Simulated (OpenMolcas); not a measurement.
# Re³⁺ among point charges: CASSCF and CASPT2 levels and susceptibility

How does a field of 6 point charges split the states of Re³⁺, and what χT follows?

The numbers are computed with OpenMolcas 26.06 (state-averaged CASSCF and CASPT2, spin-orbit coupling by RASSI with atomic mean-field integrals), except any that are marked as measured or tabulated.

## (1) The system

* Species: Re³⁺ (rhenium, Z = 75, 72 electrons)
* Basis: ANO-RCC-VTZP [8s7p5d3f2g1h], 104 functions
* Scalar Hamiltonian: DKH2, point nucleus
* Inactive shells: 1s 2s 2p 3s 3p 3d 4s 4p 4d 4f 5s 5p
* Active space: 4 electrons in 5 orbitals (5d)
* Some configurations of this space: 5d4
* Orbitals: optimised for each spin and parity, averaged over all roots

Outer shells as boxes (Hund's rule):

5d4
```
5d [↑ ][↑ ][↑ ][↑ ][  ]
```

The ion sits among 6 point charges of -1.7 e arranged as an octahedron (Oh), 2.17 Å from the ion.

Each step is its own input file, run in one work folder so that later steps find the files of earlier ones. Labels, J, g values, rates, χT and fits are worked out afterwards by a script from the matrices that RASSI stores. The input lists half of the charges; inversion (Group=XYZ) makes the rest.

## (2) GATEWAY and SEWARD: basis and integrals

a.inp reads:

```
&GATEWAY
Coord
1

Re 0.0 0.0 0.0
Basis=ANO-RCC-VTZP
Group=XYZ
NoMove
AngMom=0.0 0.0 0.0
AMFI
XField
3 Angstrom 0
2.170000 0.000000 0.000000 -1.700000
0.000000 2.170000 0.000000 -1.700000
0.000000 0.000000 2.170000 -1.700000
&SEWARD
```

The run is started by

```bash
OMP_NUM_THREADS=1 MOLCAS_MEM=1689 MOLCAS_PROJECT=a pymolcas a.inp > a.log
```

The log of the run:

```text
Basis set label: RE.ANO-RCC...8S7P5D3F2G1H.

      Electronic valence basis set:
      ------------------
      Associated Effective Charge  75.000000 au
      Associated Actual Charge     75.000000 au
      Nuclear Model: Point charge

      Shell  nPrim  nBasis  Cartesian Spherical Contaminant
         s      24       8        X
         p      21       7        X
         d      15       5                 X
         f      11       3                 X
         g       4       2                 X
         h       2       1                 X
                  Relativistic Douglas-Kroll-Hess integrals:
                    - DKH order of Hamiltonian: 2
                    - DKH order of Properties : 0
                  Atomic mean-field integrals
```

## (3) Reference wave functions, quintets of even parity, 5 roots

a.inp reads:

```
&RASSCF
FileOrb=start.orb
Symmetry=1
Spin=5
nActEl=4 0 0
Inactive=15 19
Ras2=5 0
CIRoot=5 5 1
SDav=5
CIMx=300
Iter=120 100
PrWF=0.3
OrbListing=Nothing
MaxOrb=0
>>> COPY $Project.JobIph JOB001
```

start.orb holds the contracted functions of the basis, ordered by shell, or the orbitals of the step before.

The log of the run (excerpt; [...] marks lines left out):

```text
[...]
      Number of active orbitals                  5
[...]
      Spin quantum number                      2.0
[...]
      Active orbitals                            5   0
[...]
      Number of CSFs                             5
      Number of root(s) required                 5
[...]
      Convergence after  9 iterations
[...]
      Natural orbitals and occupation numbers for root  1
      sym 1:   1.000000   1.000000  -0.000000   1.000000   1.000000
      Natural orbitals and occupation numbers for root  2
      sym 1:   0.000000   1.000000   1.000000   1.000000   1.000000
      Natural orbitals and occupation numbers for root  3
      sym 1:   1.000000  -0.000000   1.000000   1.000000   1.000000
::    RASSCF root number  1 Total energy: -16682.29296343
::    RASSCF root number  2 Total energy: -16682.29296343
::    RASSCF root number  3 Total energy: -16682.25314058
::    RASSCF root number  4 Total energy: -16682.25314058
::    RASSCF root number  5 Total energy: -16682.25314058
```

## (4) CASSCF: triplets of even parity, 45 roots

a.inp reads:

```
&RASSCF
FileOrb=start.orb
Symmetry=1
Spin=3
nActEl=4 0 0
Inactive=15 19
Ras2=5 0
CIRoot=45 45 1
SDav=45
CIMx=300
Iter=120 100
PrWF=0.3
OrbListing=Nothing
MaxOrb=0
>>> COPY $Project.JobIph JOB002
```

The log of the run (excerpt; [...] marks lines left out):

```text
[...]
      Number of active orbitals                  5
[...]
      Spin quantum number                      1.0
[...]
      Active orbitals                            5   0
[...]
      Number of CSFs                            45
      Number of root(s) required                45
[...]
      Convergence after  8 iterations
[...]
      Natural orbitals and occupation numbers for root  1
      sym 1:   0.074327   1.900369   0.025818   1.002747   0.996740
      Natural orbitals and occupation numbers for root  2
      sym 1:   0.025821   0.996764   0.074299   1.002718   1.900397
      Natural orbitals and occupation numbers for root  3
      sym 1:   0.025992   1.000024   0.076867   1.897150   0.999968
::    RASSCF root number  1 Total energy: -16682.24847101
::    RASSCF root number  2 Total energy: -16682.24847101
::    RASSCF root number  3 Total energy: -16682.24847101
[...]
::    RASSCF root number 27 Total energy: -16682.15251342
::    RASSCF root number 28 Total energy: -16682.15251342
::    RASSCF root number 29 Total energy: -16682.15251342
::    RASSCF root number 30 Total energy: -16682.14873669
```

## (5) Reference wave functions, singlets of even parity, 50 roots

a.inp reads:

```
&RASSCF
FileOrb=start.orb
Symmetry=1
Spin=1
nActEl=4 0 0
Inactive=15 19
Ras2=5 0
CIRoot=50 50 1
SDav=50
CIMx=300
Iter=120 100
PrWF=0.3
OrbListing=Nothing
MaxOrb=0
>>> COPY $Project.JobIph JOB003
```

The log of the run (excerpt; [...] marks lines left out):

```text
[...]
      Number of active orbitals                  5
[...]
      Spin quantum number                      0.0
[...]
      Active orbitals                            5   0
[...]
      Number of CSFs                            50
      Number of root(s) required                50
[...]
      Convergence after  8 iterations
[...]
      Natural orbitals and occupation numbers for root  1
      sym 1:   0.093277   1.845269   0.050518   0.864826   1.146109
      Natural orbitals and occupation numbers for root  2
      sym 1:   0.098237   0.967093   0.049820   1.856773   1.028077
      Natural orbitals and occupation numbers for root  3
      sym 1:   0.056167   0.948819   0.100000   1.047771   1.847243
::    RASSCF root number  1 Total energy: -16682.21003076
::    RASSCF root number  2 Total energy: -16682.21003076
::    RASSCF root number  3 Total energy: -16682.21003076
[...]
::    RASSCF root number 27 Total energy: -16682.11477418
::    RASSCF root number 28 Total energy: -16682.10385924
::    RASSCF root number 29 Total energy: -16682.09828993
::    RASSCF root number 30 Total energy: -16682.09828993
```

## (6) State interaction with spin-orbit coupling

a.inp reads:

```
&RASSI
NrOfJobIphs=3 5 45 50
1 2 3 4 5
1 2 3 4 5 6 7 8 9 10 11 12 13 14 15 16 17 18 19 20 21 22 23 24 25 26 27
28 29 30 31 32 33 34 35 36 37 38 39 40 41 42 43 44 45
1 2 3 4 5 6 7 8 9 10 11 12 13 14 15 16 17 18 19 20 21 22 23 24 25 26 27
28 29 30 31 32 33 34 35 36 37 38 39 40 41 42 43 44 45 46 47 48 49 50
IphNames
JOB001
JOB002
JOB003
EJob
SpinOrbit
DIPRint=1.0
SOCoupling=1000.0
Subsets=2
Property=9
'ANGMOM' 1 'ANGMOM' 2 'ANGMOM' 3 'MLTPL  1' 1 'MLTPL  1' 2 'MLTPL  1' 3
'AMFI' 1 'AMFI' 2 'AMFI' 3
SOProperty=3
'ANGMOM' 1 'ANGMOM' 2 'ANGMOM' 3
```

The run is started by

```bash
OMP_NUM_THREADS=1 MOLCAS_MEM=1689 MOLCAS_PROJECT=a pymolcas a.inp > a.log
```

The log of the run (excerpt; [...] marks lines left out):

```text
SPIN-FREE ENERGIES:
  (Shifted by EMIN (a.u.) =     -16682.2929634285)
 SF State       Relative EMIN(au)   Rel lowest level(eV)    D:o, cm**(-1)      L_eff
     1             0.0000000000        0.0000000000              0.0000         2.0
     2             0.0000000000        0.0000000000              0.0000         2.0
     3             0.0398228448        1.0836348125           8740.1042         2.0
     4             0.0398228448        1.0836348125           8740.1042         2.0
     5             0.0398228448        1.0836348125           8740.1042         2.0
     6             0.0444924155        1.2107003032           9764.9565         4.0
     7             0.0444924155        1.2107003032           9764.9565         4.0
     8             0.0444924155        1.2107003032           9764.9565         4.0
     9             0.0766232763        2.0850255663          16816.8653         4.9
    10             0.0766232763        2.0850255663          16816.8653         4.9
[...]
Eigenvalues of complex Hamiltonian:
   -----------------------------------
  (Shifted by EMIN (a.u.) =     -16682.2929634285)
 SO State       Relative EMIN(au)   Rel lowest level(eV)    D:o, cm**(-1)     J-value
     1            -0.0293061148        0.0000000000              0.0000         1.3
     2            -0.0181634882        0.3032063174           2445.5239         1.7
     3            -0.0181634882        0.3032063176           2445.5239         1.7
     4            -0.0181634882        0.3032063177           2445.5239         1.4
     5            -0.0106610965        0.5073567967           4092.1085         1.8
     6            -0.0106610965        0.5073567966           4092.1085         2.1
     7            -0.0079176643        0.5820093894           4694.2223         2.2
     8            -0.0079176643        0.5820093893           4694.2223         2.1
     9            -0.0079176643        0.5820093894           4694.2223         2.2
    10            -0.0046087604        0.6720492522           5420.4428         2.4
    11             0.0239228797        1.4484347313          11682.4140         2.3
[...]
```

Time for these steps: 30 s (1 thread of Arm Neoverse V1, shared host).

Spin-free states, with their symmetry labels:

```csv
state,degeneracy,E (cm-1),free-ion L (%)
5E,2,0,D (100)
5T2,3,8740,D (100)
3T1,3,9765,H (47)
3E,2,16817,H (91)
3T1,3,17301,H (44)
3T2,3,17946,F (52)
1T2,3,18202,G (51)
1E,2,18926,I (73)
3A2,1,19626,F (100)
3A1,1,19802,G (100)
3E,2,22924,G (65)
1A1,1,23409,G (41)
3T1,3,24612,H (59)
1A2,1,25047,I (96)
1T2,3,25204,I (61)
3T2,3,26132,H (47)
1T1,3,26739,I (48)
3T1,3,27107,F (37)
1E,2,29777,D (56)
3E,2,30637,D (67)
3T2,3,30825,G (37)
3T2,3,31654,D (65)
3T1,3,33413,P (40)
1T2,3,33592,I (88)
```

With spin-orbit coupling:

```tsv
E (cm-1)	Degeneracy	Label	2S+1
0.0	1	A1	5
2446	3	T1	5
4092	2	E	5
4694	3	T2	5
5420	1	A2	5
11682	3	T2	5
12051	3	T1	5
12079	1	A1	3
12721	1	A1	5
13089	2	E	5
13674	3	T2	5
13726	3	T1	5
14977	3	T1	3
15332	2	E	3
15460	3	T2	3
20267	3	T2	3
20480	3	T1	3
21549	2	E	3
22076	1	A1	3
22097	3	T1	3
22466	3	T2	3
23908	3	T1	3
24533	3	T2	3
24706	2	E	3
```

The table of states holds 24 of 43 computed; the rest, higher up, is left out.

Powder χT (cm³ K/mol): 0.00 at 2 K, 0.00 at 5 K, 0.01 at 10 K, 0.01 at 20 K, 0.03 at 50 K, 0.07 at 100 K, 0.10 at 150 K, 0.13 at 200 K, 0.16 at 250 K, 0.20 at 300 K.

Orbitals of the lowest block (energies include the constant potential of the surroundings):

```csv
shell,space,energy (hartree),mean occupation,⟨r²⟩ (bohr²)
1s,inactive,-2641.5409,2.000,0.000416
2s,inactive,-462.4421,2.000,0.00679
2p,inactive,-405.0905,6.000,0.00563
3s,inactive,-108.3467,2.000,0.0443
3p,inactive,-91.0196,6.000,0.0450
3d,inactive,-70.5162,10.000,0.0377
4s,inactive,-22.7395,2.000,0.220
4p,inactive,-16.9214,6.000,0.248
4d,inactive,-9.3124,10.000,0.290
4f,inactive,-0.8398,14.000,0.403
5s,inactive,-2.3066,2.000,1.24
5p,inactive,-0.7151,6.000,1.63
5d,RAS2,,4.000,3.27
```

## (7) CASPT2: IPEA 0.25, imaginary shift 0.1 (closed shells correlated: 5s 5p)

a.inp reads:

```
>>> COPY JOB001 $Project.JobIph
&CASPT2
Multistate=5 1 2 3 4 5
NoMult
Frozen=14 16
IPEA=0.25
Imaginary=0.1
MaxIter=60
WThr=0.0 0.3 0.05
PrWF=0.5
NoMix
>>> COPY JOB002 $Project.JobIph
&CASPT2
Multistate=45 1 2 3 4 5 6 7 8 9 10 11 12 13 14 15 16 17 18 19 20 21 22
23 24 25 26 27 28 29 30 31 32 33 34 35 36 37 38 39 40 41 42 43 44 45
NoMult
Frozen=14 16
IPEA=0.25
Imaginary=0.1
MaxIter=60
WThr=0.0 0.3 0.05
PrWF=0.5
NoMix
>>> COPY JOB003 $Project.JobIph
&CASPT2
Multistate=50 1 2 3 4 5 6 7 8 9 10 11 12 13 14 15 16 17 18 19 20 21 22
23 24 25 26 27 28 29 30 31 32 33 34 35 36 37 38 39 40 41 42 43 44 45 46
47 48 49 50
NoMult
Frozen=14 16
IPEA=0.25
Imaginary=0.1
MaxIter=60
WThr=0.0 0.3 0.05
PrWF=0.5
NoMix
```

The run is started by

```bash
OMP_NUM_THREADS=1 MOLCAS_MEM=1689 MOLCAS_PROJECT=a pymolcas a.inp > a.log
```

The log of the run (excerpt; [...] marks lines left out):

```text
[...]
      Active orbitals                            5   0
[...]
      E2 (Variational):          -0.2768940572
      Total energy:          -16682.5698574857
[...]
::    CASPT2 Root  1     Total energy: -16682.56985749
::    CASPT2 Root  2     Total energy: -16682.56984433
[...]
::    CASPT2 Root 27     Total energy: -16682.42317562
::    CASPT2 Root 28     Total energy: -16682.40761956
::    CASPT2 Root 29     Total energy: -16682.39761471
::    CASPT2 Root 30     Total energy: -16682.39737220
```

This run took 35 s in all on 1 thread of Arm Neoverse V1, shared host.

SS-CASPT2: lowest energy less the reference's lowest, -0.2769 hartree; reference weights 0.927 to 0.956.

States without spin-orbit coupling:

```csv
state,degeneracy,E (cm-1),free-ion L (%)
5E,2,0,D (100)
3T1,3,7775,H (47)
5T2,3,8788,D (100)
3T1,3,14200,H (44)
3E,2,14682,H (91)
3T2,3,14968,F (52)
1T2,3,15182,G (51)
1E,2,15558,I (73)
3A2,1,16298,F (100)
3A1,1,16874,G (100)
1A1,1,19591,G (41)
3E,2,19613,G (65)
1T2,3,21840,I (61)
1A2,1,21893,I (96)
3T1,3,22229,H (59)
1T1,3,23279,I (48)
1E,2,23400,D (56)
3T2,3,23719,H (47)
3T1,3,24892,F (37)
3E,2,27024,D (67)
3T2,3,27095,G (37)
3T2,3,27909,D (65)
3T1,3,30061,P (40)
1T2,3,30854,I (88)
```

With spin-orbit coupling:

```csv
E (cm-1),Degeneracy,Label,2S+1
0,1,A1,5
2950,3,T1,5
4790,2,E,5
5420,3,T2,5
6190,1,A2,5
11170,3,T2,3
11430,1,A1,3
12060,3,T1,5
12210,2,E,3
12800,1,A1,5
13560,3,T2,5
13720,3,T1,5
14570,3,T1,5
14850,2,E,3
15230,3,T2,5
18920,3,T2,3
19130,3,T1,3
20110,2,E,1
20410,3,T1,3
20620,3,T2,3
20760,1,A1,3
22110,3,T1,3
22350,2,E,3
22640,3,T2,3
```

Powder χT (cm³ K/mol): 0.00 at 2 K, 0.00 at 5 K, 0.01 at 10 K, 0.01 at 20 K, 0.03 at 50 K, 0.05 at 100 K, 0.08 at 150 K, 0.10 at 200 K, 0.13 at 250 K, 0.15 at 300 K.

## (8) The methods side by side

A. CASSCF
B. SS-CASPT2, IPEA 0.25, imaginary shift 0.1 (closed shells correlated: 5s 5p)

```csv
method,ground state,first state of that spin (cm-1),first gap with spin-orbit (cm-1),χT at 300 K
A,5E,5T2 8740,2445.5,0.20
B,5E,5T2 8788,2952.3,0.15
```

## (9) What came out

| quantity | value |
| --- | --- |
| method | SS-CASPT2, IPEA 0.25, imaginary shift 0.1 (closed shells correlated: 5s 5p) |
| spin-free ground state | 5E, 2-fold in its orbital part |
| first state of the same spin within the active space | 5T2 at 8790 cm⁻¹ |
| lowest level | 1-fold A1 |
| next level | 2952.3 cm⁻¹ |
| χT at 300 K | 0.15 cm³ K/mol |
| effective moment at 300 K | 1.11 μB |

Cost by method:

```csv
method,time of its own steps,time with the reference
A. CASSCF,30 s,30 s
"B. SS-CASPT2, IPEA 0.25, imaginary shift 0.1, +5s 5p",35 s,65 s
```

Times are of one thread on a shared host.

What this shows: The spin-free ground state (5E) comes to 100 % from free-ion D terms and keeps the highest spin of the shell. χT at 300 K is 0.15, against 3.01 cm³ K/mol for the spin alone, so spin-orbit coupling lowers it. An active space of the d shell alone favours high spin; real ions in strong fields can be low spin. CASPT2 does not keep the components of a term degenerate, and the means are used. An orbital doublet at a regular site is open to a Jahn-Teller distortion, which this geometry leaves out. The field of point charges can differ much from that of real complexes. With metal d orbitals alone active, the gaps between spin states are rough; where two lie within a few thousand cm-1, their order is open. Point charges carry no covalency, so the field is a model and not that of real ligands.
